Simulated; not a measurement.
**AlGaN₂: a normal mode against strain**

How does the energy of AlGaN2 (P3m1, No. 156; 4 atoms in the cell) change over two coordinates at once? A grid of runs gives the map.

Computed with an electronic-structure code (DFT PBE, scalar-relativistic, plane waves, PAW, unless a step's input says otherwise).

1 further run of the same task is left out (set aside as unsound or not needed).

### Step 1. The starting structure

The structure is trigonal, space group P3m1 (No. 156). Conventional cell: a = 3.172 Å, b = 3.172 Å, c = 5.143 Å, α = 90.00°, β = 90.00°, γ = 120.00°. Al (site symmetry 3m) has 4 N at 1.91 to 1.92 Å as nearest neighbours. Ga (site symmetry 3m) has 4 N at 1.95 to 1.98 Å as nearest neighbours. N (site symmetry 3m) is surrounded by 3 Al at 1.92 Å and 1 Ga at 1.98 Å. N (site symmetry 3m) is surrounded by 1 Al at 1.91 Å and 3 Ga at 1.95 Å.

As a file:

```cif
data_structure
_symmetry_space_group_name_H-M 'P 1'
_symmetry_Int_Tables_number 1
_cell_length_a 3.1720
_cell_length_b 3.1720
_cell_length_c 5.1427
_cell_angle_alpha 90.000
_cell_angle_beta 90.000
_cell_angle_gamma 120.000
_cell_volume 44.81
loop_
_atom_site_label
_atom_site_type_symbol
_atom_site_fract_x
_atom_site_fract_y
_atom_site_fract_z
_atom_site_occupancy
Al1 Al 0.00000 0.00000 0.99926 1
Ga1 Ga 0.66667 0.33333 0.49725 1
N1 N 0.66667 0.33333 0.11166 1
N2 N 0.00000 0.00000 0.62823 1
```

It goes back to an entry of the Materials Project, which need not be the stable form.

It is the result of an earlier relaxation at this level (volume 11.20 Å³/atom; gap on the mesh: 2.69 eV).

### Step 2. The grid

The energy is mapped over a normal mode and a strain (zone-centre modes of the cell shown) (x along [1 0 0], y along [1 2 0], z along [0 0 1] of the conventional cell).

- amplitude of mode 4 (182 cm⁻¹), largest displacement in the unstrained cell: 5 values from −0.290 to 0.290 Å
- equal normal strain along x, y and z: 5 values from −2.50 to 2.50 %

Nothing else is relaxed (the pattern is fixed in fractional coordinates). Energies count from the relaxed high-symmetry cell. Points are written as (first, second).

The modes come from a phonon run on the reference cell, made beforehand.

The patterns, per unit of each coordinate (Å):

```tsv
atom	x1	y1	z1
Al1	1.000	0.000	0.000
Ga2	-0.508	0.000	0.000
N3	0.934	0.000	0.000
N4	-0.332	0.000	0.000
```

Below, 8 of the grid's runs; all are launched alike.

### Step 3. The run at (−0.290 Å, −2.50 %)

Contents of input.yaml:

```yaml
crystal:
  lattice:
    - [3.0926960843, 0.0, 0.0]
    - [-1.5463480421, 2.6783533752, 0.0]
    - [0.0, 0.0, 5.0141732879]
  atoms:
    - { symbol: Al, position: [-0.0914250842, 0.0, 0.9992634812] }
    - { symbol: Ga, position: [0.7131118733, 0.3333333333, 0.4972485669] }
    - { symbol: "N", position: [0.5812421239, 0.3333333333, 0.1116591392] }
    - { symbol: "N", position: [0.0303442459, 0.0, 0.6282288226] }
basis:
  ecutwfc: 520.0
kpoints:
  mp_grid: { grid: [9, 9, 6] }
hamiltonian:
  xc: pbe
  pseudopotentials: { kind: paw, paw: { folder: soft_1 } }
scf:
  occupations: { method: gaussian, width: 0.05 }
output:
  forces: true
  stress: true
  eigenvalues: true
```

On the command line:

```console
dft run input.yaml --threads 1 --pin off --max-ram 2048MiB --backend cpu --events-out ev --progress --plain --runs-dir out
```

Standard output (excerpt; [...] marks lines left out):

```text
Warning: RAYON_NUM_THREADS=1 ignored (pool sized by the plan → 1); use --threads N
[...]
Pseudopotentials: kind: paw
Pseudopotential: Al, paw, valence charge 3, recommended cutoff 420 eV (normal), <dir>
Pseudopotential: Ga, paw, valence charge 13, recommended cutoff 420 eV (normal), <dir>
Pseudopotential: N, paw, valence charge 5, recommended cutoff 420 eV (normal), <dir>
Functional definition: PBE
[...]
Crystal: 4 atoms, lattice volume = 41.534 Å³
Basis set: ecut = 520 eV, 1099 PW (Γ), exchange–correlation on 48×48×80 points (8 copies of the dense FFT grid, shifted against one another)
Bands: 17, of which v1, the nominal top of the filled ones, is band 13 counted from 1 (12 counted from 0)
Symmetry: 1 space group operations
Space group: P1 (ITA 1), of the structure as read, at distance tolerance 3.5e-5 Å
k-points: 244 of 486 (time reversal used)
[...]
SCF iter   1: F=—  HF=-5093.889736 eV  |F-HF|=—  |Δ(HF+E_count)|=         —  Δρ=1.34e-1  dr2=7.28e0  ethr=3.10e-3  ⟨swp⟩=4.8  Hψ=19460  notcnv=0
[...]
SCF iter   8: F=-5091.715998 eV  HF=-5091.715998 eV  |F-HF|=2.29e-9  |Δ(HF+E_count)|=   6.89e-8  Δρ=5.27e-6  dr2=1.18e-8  ethr=3.85e-10  ⟨swp⟩=4.9  Hψ=19012  notcnv=0
[...]
SCF converged after 8 iterations
Free energy (F): -5091.715998 eV
[...]
E sigma→0 (E₀):  -5091.715998 eV
Fermi energy:    10.880358 eV
[...]
--- Forces (eV/Å), atoms counted from 1 ---
  atom   1  Al     0.96128097    -0.15874761    -0.20427530
  atom   2  Ga    -1.35919992     0.20514116    -0.46255494
  atom   3  N      0.38710581     0.07964143     0.29970774
  atom   4  N      0.01080141    -0.12603331     0.36716649
[...]
--- Stress (GPa, compression-positive) ---
       13.656414      -0.729332       1.884048
       -0.729273      16.854029      -0.066942
        1.884040      -0.066976      14.400655
  P = ⅓ Tr σ = 14.9704 GPa (149.704 kbar)
--- Band table (eV; the first three rows and the last of 244) ---
  k-point 0: bands = ["-6.8231", "-5.3102", "-4.0523", "-4.0440", "-3.7622", "-3.7391", "-3.0211", "2.4176", "8.1052", "8.1355", "8.9373", "9.2285", "9.4609", "12.2998", "15.1201", "18.7278", "19.4777"]
[...]
```

Wall time 21 s (1 thread of Intel Xeon Platinum 8259CL at 2.50GHz (Skylake/Cascade Lake), shared host); peak memory 0.57 GiB.

Energy on the map's scale: 0.436 eV.

### Step 4. Point (0.000 Å, 2.50 %)

Contents of input.yaml:

```yaml
crystal:
  lattice:
    - [3.2512958835, 0.0, 0.0]
    - [-1.6256479417, 2.8157048304, 0.0]
    - [0.0, 0.0, 5.2713103795]
  atoms:
    - { symbol: Al, position: [0.0, 0.0, 0.9992634812] }
    - { symbol: Ga, position: [0.6666666667, 0.3333333333, 0.4972485669] }
    - { symbol: "N", position: [0.6666666667, 0.3333333333, 0.1116591392] }
    - { symbol: "N", position: [0.0, 0.0, 0.6282288226] }
basis:
  ecutwfc: 520.0
kpoints:
  mp_grid: { grid: [9, 9, 6] }
hamiltonian:
  xc: pbe
  pseudopotentials: { kind: paw, paw: { folder: soft_1 } }
scf:
  occupations: { method: gaussian, width: 0.05 }
output:
  forces: true
  stress: true
  eigenvalues: true
```

On the command line:

```console
dft run input.yaml --threads 1 --pin off --max-ram 2048MiB --backend cpu --events-out ev --progress --plain --runs-dir out
```

Standard output (excerpt; [...] marks lines left out):

```text
Warning: RAYON_NUM_THREADS=1 ignored (pool sized by the plan → 1); use --threads N
[...]
[... 5 set-up lines as earlier in the session ...]
[...]
Crystal: 4 atoms, lattice volume = 48.257 Å³
Basis set: ecut = 520 eV, 1303 PW (Γ), exchange–correlation on 50×50×80 points (8 copies of the dense FFT grid, shifted against one another)
Bands: 17, of which v1, the nominal top of the filled ones, is band 13 counted from 1 (12 counted from 0)
Symmetry: 6 space group operations
Space group: P3m1 (ITA 156), of the structure as read, at distance tolerance 3.6e-5 Å
k-points: 62 of 486 (time reversal used)
[...]
SCF iter   8: F=-5092.018546 eV  HF=-5092.018546 eV  |F-HF|=3.07e-9  |Δ(HF+E_count)|=   1.85e-7  Δρ=5.51e-6  dr2=1.33e-8  ethr=3.85e-10  ⟨swp⟩=5.1  Hψ=5137  notcnv=0
[...]
SCF converged after 8 iterations
Free energy (F): -5092.018546 eV
[...]
E sigma→0 (E₀):  -5092.018546 eV
Fermi energy:    8.360401 eV
[...]
--- Forces (eV/Å), atoms counted from 1 ---
  atom   1  Al    -0.00000000     0.00000000    -0.04774735
  atom   2  Ga     0.00000000     0.00000000     0.05520747
  atom   3  N      0.00000000    -0.00000000    -0.00699369
  atom   4  N     -0.00000000     0.00000000    -0.00043726
[...]
--- Stress (GPa, compression-positive) ---
      -11.765463      -0.000000       0.000000
       -0.000000     -11.765463       0.000000
        0.000000       0.000000     -11.397533
  P = ⅓ Tr σ = -11.6428 GPa (-116.428 kbar)
--- Band table (eV; the first three rows and the last of 62) ---
  k-point 0: bands = ["-7.6650", "-6.7521", "-5.9064", "-5.9064", "-5.7102", "-5.7102", "-4.8451", "1.2289", "6.2998", "6.2998", "7.1791", "7.2792", "7.2792", "9.4408", "12.1155", "16.3362", "17.1963"]
[...]
```

Wall time 6.5 s (1 thread of Intel Xeon Platinum 8259CL at 2.50GHz (Skylake/Cascade Lake), shared host); peak memory 0.43 GiB.

Energy on the map's scale: 0.134 eV.

### Step 5. A further run, with the input changed

input.yaml: that of step 4 with these lines changed.

```diff
@@ -15,3 +15,3 @@
 hamiltonian:
-  xc: pbe
+  xc: pbe96
   pseudopotentials: { kind: paw, paw: { folder: soft_1 } }
@@ -19,5 +19,6 @@
   occupations: { method: gaussian, width: 0.05 }
+  max_iter: 60
 output:
   forces: true
+  eigenvalues: true
   stress: true
-  eigenvalues: true
```

On the command line:

```console
dft run input.yaml --threads 1 --pin off --max-ram 2048MiB --backend cpu --events-out ev --progress --plain --runs-dir out
```

Standard output:

```text
Error: YAML parse error: error: line 16 column 7: hamiltonian.xc: unknown variant `pbe96`, expected one of `lda`, `lda-pw`, `pw92`, `pbe`, `pbesol`, `rpbe`, `revpbe`, `blyp`, `pbe0`, `revpbe0`, `b3lyp`, `b3lyp5`, `hse06`, `wpbeh`, `hiss`, `lc_wpbe`, `cam_b3lyp`, `hf`, `r2scan`, `r2scanh`, `r2scan0`, `r2scan50`
  --> <input>:16:7
   |
14 |   mp_grid: { grid: [9, 9, 6] }
15 | hamiltonian:
16 |   xc: pbe96
   |       ^ hamiltonian.xc: unknown variant `pbe96`, expected one of `lda`, `lda-pw`, `pw92`, `pbe`, `pbesol`, `rpbe`, `revpbe`, `blyp`, `pbe0`, `revpbe0`, `b3lyp`, `b3lyp5`, `hse06`, `wpbeh`, `hiss`, `lc_wpbe`, `cam_b3lyp`, `hf`, `r2scan`, `r2scanh`, `r2scan0`, `r2scan50`
17 |   pseudopotentials: { kind: paw, paw: { folder: soft_1 } }
18 | scf:
   |
```

It took 0.03 s on 1 thread of Intel Xeon Platinum 8259CL at 2.50GHz (Skylake/Cascade Lake), shared host; peak memory 0.03 GiB.

### Step 6. What went wrong

The run ended at the input check. Its message: «line 16 column 7: hamiltonian.xc: unknown variant `pbe96`, expected one of `lda`, `lda-pw`, `pw92`, `pbe`, `pbesol`, `rpbe`, `revpbe`, `blyp`, ...»

Look at the input: hamiltonian.xc is pbe96. The method's name matches nothing in the program's list.

Remedy: set hamiltonian.xc to pbe. Any name on the list would pass the check; a listed functional of a like name need not be the same functional.

### Step 7. Point (−0.290 Å, 2.50 %)

Contents of input.yaml:

```yaml
crystal:
  lattice:
    - [3.2512958835, 0.0, 0.0]
    - [-1.6256479417, 2.8157048304, 0.0]
    - [0.0, 0.0, 5.2713103795]
  atoms:
    - { symbol: Al, position: [-0.0914250842, 0.0, 0.9992634812] }
    - { symbol: Ga, position: [0.7131118733, 0.3333333333, 0.4972485669] }
    - { symbol: "N", position: [0.5812421239, 0.3333333333, 0.1116591392] }
    - { symbol: "N", position: [0.0303442459, 0.0, 0.6282288226] }
basis:
  ecutwfc: 520.0
kpoints:
  mp_grid: { grid: [9, 9, 6] }
hamiltonian:
  xc: pbe
  pseudopotentials: { kind: paw, paw: { folder: soft_1 } }
scf:
  occupations: { method: gaussian, width: 0.05 }
output:
  forces: true
  stress: true
  eigenvalues: true
```

On the command line:

```console
dft run input.yaml --threads 1 --pin off --max-ram 2048MiB --backend cpu --events-out ev --progress --plain --runs-dir out
```

Standard output (excerpt; [...] marks lines left out):

```text
[...]
SCF converged after 8 iterations
Free energy (F): -5091.698188 eV
[...]
E sigma→0 (E₀):  -5091.698188 eV
Fermi energy:    8.391086 eV
[...]
--- Forces (eV/Å), atoms counted from 1 ---
  atom   1  Al     0.91230875    -0.13005122    -0.13814859
  atom   2  Ga    -1.14727219     0.15937766    -0.13080316
  atom   3  N      0.57147447     0.05938957     0.09846432
  atom   4  N     -0.33651326    -0.08871465     0.17052293
[...]
--- Stress (GPa, compression-positive) ---
      -14.402107       0.960218       1.069884
        0.960273     -11.518117      -0.059831
        1.069876      -0.059866     -10.941004
  P = ⅓ Tr σ = -12.2871 GPa (-122.871 kbar)
--- Band table (eV; the first three rows and the last of 244) ---
  k-point 0: bands = ["-7.6561", "-6.6995", "-5.9551", "-5.9463", "-5.7795", "-5.7627", "-4.9082", "1.3148", "6.3476", "6.3918", "7.0095", "7.3231", "7.4970", "9.2852", "12.1185", "15.7506", "16.6440"]
[...]
```

Run time: 24 s. Hardware: 1 thread of Intel Xeon Platinum 8259CL at 2.50GHz (Skylake/Cascade Lake), shared host; peak memory 0.61 GiB.

Energy on the map's scale: 0.454 eV.

### Step 8. The run at (0.000 Å, −2.50 %)

Contents of input.yaml:

```yaml
crystal:
  lattice:
    - [3.0926960843, 0.0, 0.0]
    - [-1.5463480421, 2.6783533752, 0.0]
    - [0.0, 0.0, 5.0141732879]
  atoms:
    - { symbol: Al, position: [0.0, 0.0, 0.9992634812] }
    - { symbol: Ga, position: [0.6666666667, 0.3333333333, 0.4972485669] }
    - { symbol: "N", position: [0.6666666667, 0.3333333333, 0.1116591392] }
    - { symbol: "N", position: [0.0, 0.0, 0.6282288226] }
basis:
  ecutwfc: 520.0
kpoints:
  mp_grid: { grid: [9, 9, 6] }
hamiltonian:
  xc: pbe
  pseudopotentials: { kind: paw, paw: { folder: soft_1 } }
scf:
  occupations: { method: gaussian, width: 0.05 }
output:
  forces: true
  stress: true
  eigenvalues: true
```

On the command line:

```console
dft run input.yaml --threads 1 --pin off --max-ram 2048MiB --backend cpu --events-out ev --progress --plain --runs-dir out
```

Standard output (excerpt; [...] marks lines left out):

```text
[...]
SCF converged after 7 iterations
Free energy (F): -5091.995534 eV
[...]
E sigma→0 (E₀):  -5091.995534 eV
Fermi energy:    10.844340 eV
[...]
--- Forces (eV/Å), atoms counted from 1 ---
  atom   1  Al    -0.00000000     0.00000000     0.06538540
  atom   2  Ga    -0.00000000     0.00000000    -0.06756649
  atom   3  N      0.00000000    -0.00000000    -0.01274802
  atom   4  N      0.00000000     0.00000000     0.01494085
[...]
--- Stress (GPa, compression-positive) ---
       16.489430      -0.000000       0.000000
       -0.000000      16.489430      -0.000000
        0.000000      -0.000000      16.020134
  P = ⅓ Tr σ = 16.3330 GPa (163.330 kbar)
--- Band table (eV; the first three rows and the last of 62) ---
  k-point 0: bands = ["-6.8363", "-5.3876", "-4.0005", "-4.0005", "-3.6854", "-3.6854", "-2.9401", "2.3335", "8.0328", "8.0328", "9.0739", "9.2223", "9.2223", "12.4659", "15.1526", "19.2492", "20.1252"]
[...]
```

It took 5.4 s on 1 thread of Intel Xeon Platinum 8259CL at 2.50GHz (Skylake/Cascade Lake), shared host; peak memory 0.4 GiB.

Energy on the map's scale: 0.157 eV.

### Step 9. Changed: mp_grid.grid [11, 11, 8], occupations.method tetrahedron_uncorrected, width left out

input.yaml: that of step 8 with these lines changed.

```diff
@@ -13,3 +13,3 @@
 kpoints:
-  mp_grid: { grid: [9, 9, 6] }
+  mp_grid: { grid: [11, 11, 8] }
 hamiltonian:
@@ -18,6 +18,6 @@
 scf:
-  occupations: { method: gaussian, width: 0.05 }
+  occupations: { method: tetrahedron_uncorrected }
 output:
   forces: true
+  eigenvalues: true
   stress: true
-  eigenvalues: true
```

On the command line:

```console
dft run input.yaml --threads 1 --pin off --max-ram 2048MiB --backend cpu --events-out ev --progress --plain --runs-dir out
```

Standard output (excerpt; [...] marks lines left out):

```text
Warning: RAYON_NUM_THREADS=1 ignored (pool sized by the plan → 1); use --threads N
[...]
[... 5 set-up lines as earlier in the session ...]
[...]
Crystal: 4 atoms, lattice volume = 41.534 Å³
Basis set: ecut = 520 eV, 1099 PW (Γ), exchange–correlation on 48×48×80 points (8 copies of the dense FFT grid, shifted against one another)
Bands: 17, of which v1, the nominal top of the filled ones, is band 13 counted from 1 (12 counted from 0)
[... 1 set-up line as earlier in the session ...]
Space group: P3m1 (ITA 156), of the structure as read, at distance tolerance 3.5e-5 Å
k-points: 110 of 968 (time reversal used)
[...]
SCF iter   9: F=-5091.995592 eV  HF=-5091.995592 eV  |F-HF|=7.45e-9  |Δ(HF+E_count)|=   8.28e-9  Δρ=1.22e-5  dr2=3.46e-8  ethr=3.85e-10  ⟨swp⟩=4.0  Hψ=6578  notcnv=0
[...]
SCF converged after 9 iterations
Free energy (F): -5091.995592 eV
[...]
E sigma→0 (E₀):  -5091.995592 eV
Fermi energy:    9.222176 eV
[...]
--- Forces (eV/Å), atoms counted from 1 ---
  atom   1  Al     0.00000000     0.00000000     0.06541704
  atom   2  Ga     0.00000000     0.00000000    -0.06765811
  atom   3  N      0.00000000     0.00000000    -0.01268034
  atom   4  N     -0.00000000     0.00000000     0.01492250
[...]
--- Stress (GPa, compression-positive) ---
       16.489461      -0.000000       0.000000
       -0.000000      16.489461      -0.000000
        0.000000      -0.000000      16.021225
  P = ⅓ Tr σ = 16.3334 GPa (163.334 kbar)
--- Band table (eV; the first three rows and the last of 110) ---
  k-point 0: bands = ["-6.8364", "-5.3876", "-4.0005", "-4.0005", "-3.6853", "-3.6853", "-2.9401", "2.3334", "8.0328", "8.0328", "9.0739", "9.2222", "9.2222", "12.4659", "15.1526", "19.2491", "20.1252"]
[...]
```

It took 9.9 s on 1 thread of Intel Xeon Platinum 8259CL at 2.50GHz (Skylake/Cascade Lake), shared host; peak memory 0.46 GiB.

```tsv
run	ending	energy change	pressure (GPa)	gap (eV)	force (eV/Å)	cycles	time
step 8	converged	0	16.3	3.24	0.07	7	5.4 s
variant	converged	0.0 meV/atom (σ→0)	16.3	3.24	0.07	9	9.9 s
```

Changing the k-point mesh and smearing hardly moves the energy: 0.0 meV/atom. Cost: 9 SCF cycles against 7, 9.9 s against 5.4 s.

### Step 10. Grid point (−0.290 Å, −1.25 %)

Contents of input.yaml:

```yaml
crystal:
  lattice:
    - [3.1323460341, 0.0, 0.0]
    - [-1.566173017, 2.712691239, 0.0]
    - [0.0, 0.0, 5.0784575608]
  atoms:
    - { symbol: Al, position: [-0.0914250842, 0.0, 0.9992634812] }
    - { symbol: Ga, position: [0.7131118733, 0.3333333333, 0.4972485669] }
    - { symbol: "N", position: [0.5812421239, 0.3333333333, 0.1116591392] }
    - { symbol: "N", position: [0.0303442459, 0.0, 0.6282288226] }
basis:
  ecutwfc: 520.0
kpoints:
  mp_grid: { grid: [9, 9, 6] }
hamiltonian:
  xc: pbe
  pseudopotentials: { kind: paw, paw: { folder: soft_1 } }
scf:
  occupations: { method: gaussian, width: 0.05 }
output:
  forces: true
  stress: true
  eigenvalues: true
```

On the command line:

```console
dft run input.yaml --threads 1 --pin off --max-ram 2048MiB --backend cpu --events-out ev --progress --plain --runs-dir out
```

Standard output (excerpt; [...] marks lines left out):

```text
[...]
SCF converged after 8 iterations
Free energy (F): -5091.822254 eV
[...]
E sigma→0 (E₀):  -5091.822254 eV
Fermi energy:    10.214954 eV
[...]
--- Forces (eV/Å), atoms counted from 1 ---
  atom   1  Al     0.95222233    -0.15094037    -0.18561685
  atom   2  Ga    -1.30407047     0.19262303    -0.36439263
  atom   3  N      0.44362292     0.07379050     0.24663968
  atom   4  N     -0.09178659    -0.11547121     0.30341410
[...]
--- Stress (GPa, compression-positive) ---
        4.759011      -0.205039       1.636810
       -0.204980       7.892548      -0.065552
        1.636801      -0.065587       6.379555
  P = ⅓ Tr σ = 6.3437 GPa (63.437 kbar)
--- Band table (eV; the first three rows and the last of 244) ---
  k-point 0: bands = ["-7.0447", "-5.6695", "-4.5479", "-4.5429", "-4.2933", "-4.2720", "-3.5279", "2.1219", "7.6346", "7.6680", "8.4172", "8.7163", "8.9324", "11.4975", "14.3243", "17.9352", "18.7248"]
[...]
```

Wall time 22 s (1 thread of Intel Xeon Platinum 8259CL at 2.50GHz (Skylake/Cascade Lake), shared host); peak memory 0.59 GiB.

That is 0.330 eV from the zero.

[end of part 1 of 2]
